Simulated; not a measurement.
# Molecular dynamics of LiH2BrO

Input file:

```yaml
accuracy: low
crystal:
  lattice:
    - [-8.290884, 0.0, 0.0]
    - [0.0, -8.36513, 0.0]
    - [0.0, 0.0, 8.207391]
  atoms:
    - { symbol: Li, position: [0.49194051, 0.47863414, -0.02683555] }
    - { symbol: Li, position: [0.4993565, 0.53514966, 0.55873728] }
    - { symbol: Li, position: [-0.0235883, 0.60399472, 0.32109536] }
    - { symbol: Li, position: [-0.06306409, 0.28774769, 0.73060854] }
    - { symbol: H, position: [0.09124458, 0.61748975, 0.94075237] }
    - { symbol: H, position: [0.08987805, 0.3141374, 0.02966227] }
    - { symbol: H, position: [0.10065873, 0.29167868, 0.40663949] }
    - { symbol: H, position: [0.23198697, 0.704956, 0.38972442] }
    - { symbol: H, position: [1.170753, 0.7270011, 0.57864201] }
    - { symbol: H, position: [0.9128668, 0.32876457, 0.00751605] }
    - { symbol: H, position: [0.91751228, 0.65536398, 0.96862486] }
    - { symbol: H, position: [0.93123614, 0.2279884, 0.388911] }
    - { symbol: Br, position: [0.2635561, 0.46875728, 0.23241446] }
    - { symbol: Br, position: [0.25814179, 0.52429159, 0.74908144] }
    - { symbol: Br, position: [0.74734561, 0.44648162, 0.20565192] }
    - { symbol: Br, position: [0.78227273, 0.52741037, 0.74252443] }
    - { symbol: O, position: [0.02251739, 0.69293553, 0.00611355] }
    - { symbol: O, position: [0.16287413, 0.74875348, 0.46261582] }
    - { symbol: O, position: [0.02639602, 0.22446428, 0.45887816] }
    - { symbol: O, position: [0.00052816, 0.2473085, 0.9913083] }
    - { symbol: Li, position: [0.03152422, -0.0329104, 0.05855135] }
    - { symbol: Li, position: [0.0807894, 0.00307078, 0.46075032] }
    - { symbol: Li, position: [0.53345696, 0.15418641, 0.25026827] }
    - { symbol: Li, position: [0.50246846, 0.93167409, 0.80364981] }
    - { symbol: H, position: [0.58229149, 0.22152812, 0.9457787] }
    - { symbol: H, position: [0.60685073, 0.70987781, 0.10349541] }
    - { symbol: H, position: [0.6394554, 0.83201557, 0.51811817] }
    - { symbol: H, position: [0.53412625, 0.21816555, 0.64931223] }
    - { symbol: H, position: [0.38711187, 0.24975945, 0.55971131] }
    - { symbol: H, position: [0.44066803, 0.69418552, 0.11016969] }
    - { symbol: H, position: [0.39623726, 0.18983714, 0.98657039] }
    - { symbol: H, position: [0.4793454, 0.88775324, 0.56622172] }
    - { symbol: Br, position: [0.80207946, 0.92514438, 0.29264204] }
    - { symbol: Br, position: [0.74557738, 0.1132119, 0.78400593] }
    - { symbol: Br, position: [0.24730835, 1.03385269, 0.2103197] }
    - { symbol: Br, position: [0.22384126, -0.02649706, 0.76916606] }
    - { symbol: O, position: [0.49865775, 0.2403835, 0.02868129] }
    - { symbol: O, position: [0.50598942, 0.26835471, 0.53989879] }
    - { symbol: O, position: [0.55554834, 0.79532878, 0.58825049] }
    - { symbol: O, position: [0.51666148, 0.73087078, 1.03784345] }
basis:
  ecutwfc: 420.0
kpoints:
  mp_grid: { grid: [1, 1, 1] }
hamiltonian:
  xc: pbe
  dispersion: d3bj
scf:
  occupations: { method: fermi_dirac, width: 0.05 }
  lower_state_search: "off"
md:
  timestep: 0.75
  n_steps: 230
  ensemble: nvt_langevin
  temperature: 1950.0
  initial_velocities: maxwell_boltzmann
  seed: 986185
  friction: 0.05
```

Launched with:

```bash
$ dft run input.yaml --threads 1 --pin off --max-ram 3072MiB --backend cpu --events-out ev --progress --plain --runs-dir out
```

It goes on from the last frame of an earlier run, with new velocities.

Output, in part (step lines):

```
md step     0: t =     0.00 fs  T =  1901.3 K  F+E_penalty+E_count = -28725.15923635 eV  E_kin = 9.830223 eV  (9 SCF iters)
[... lines left out ...]
```

The steps, from the saved trajectory:

```tsv
time (fs)	T (K)	potential energy less start (eV)
0.0	1901	0.000
5.2	1743	1.542
10.5	1412	3.478
15.8	1442	3.415
21.0	1811	2.425
26.2	1673	2.899
31.5	1500	2.808
36.8	1700	2.360
42.0	1942	2.261
47.2	1999	1.720
52.5	1819	3.516
57.8	1737	2.549
63.0	1870	3.577
68.2	2232	2.763
73.5	1748	2.887
78.8	1702	3.585
84.0	1967	2.676
89.2	1606	3.656
94.5	1783	2.862
99.8	1760	2.803
105.0	1543	2.616
110.2	1472	2.342
115.5	1593	2.927
120.8	1533	3.493
126.0	1630	2.879
131.2	1830	2.174
136.5	1831	3.995
141.8	2174	3.595
147.0	2003	3.255
152.2	1662	4.122
157.5	1682	4.277
162.8	1860	3.238
168.0	1877	3.679
```

The run went to its last step. The mean temperature of the second half is 11 % below the set value. A run of 0.17 ps of so small a system gives no equilibrium averages. Limits of this set-up: coarse k mesh, low accuracy level.

Mean squared displacements from the first frame to the last, about the centre of mass: Li 0.95 Å², H 0.95 Å², Br 0.18 Å², O 0.38 Å².

Last frame:

```xyz
40
Lattice="-8.2909 0.0000 0.0000 0.0000 -8.3651 0.0000 0.0000 0.0000 8.2074" Properties=species:S:1:pos:R:3
Li -3.593 -3.652 -0.342
Li -4.223 -4.352 5.517
Li 0.853 -5.647 1.904
Li 0.013 -2.916 5.575
H -1.136 -5.967 8.276
H -0.831 -2.257 -0.255
H -0.385 -1.675 3.295
H -1.238 -5.060 2.494
H -8.662 -5.187 3.897
H -7.708 -3.050 -0.121
H -8.132 -5.842 7.445
H -7.428 -1.763 4.345
Br -2.186 -3.693 1.949
Br -1.969 -4.239 6.332
Br -5.709 -3.678 1.639
Br -6.440 -4.726 5.778
O -0.283 -5.709 0.107
O -0.730 -5.724 3.130
O 0.139 -2.248 3.869
O 0.142 -2.279 7.971
Li 0.746 -0.432 -0.494
Li -0.441 0.676 3.815
Li -3.677 -1.749 2.661
Li -4.370 -7.370 5.917
H -4.671 -0.368 7.730
H -3.927 -5.475 0.700
H -4.933 -6.710 3.542
H -3.329 -1.481 5.516
H -2.274 -2.372 4.853
H -2.820 -6.257 0.714
H -3.208 -1.073 8.088
H -3.735 -7.580 3.725
Br -6.319 -7.945 2.212
Br -6.257 -0.422 5.873
Br -2.258 -8.267 1.887
Br -1.869 0.394 6.449
O -4.138 -1.281 -0.227
O -3.232 -2.086 4.585
O -4.184 -6.777 4.262
O -3.759 -6.249 8.306
```

The run took 15 min on 1 thread of Intel(R) Xeon(R) Platinum 8375C CPU @ 2.90GHz (Ice Lake) (shared host), peak memory 0.64 GiB.
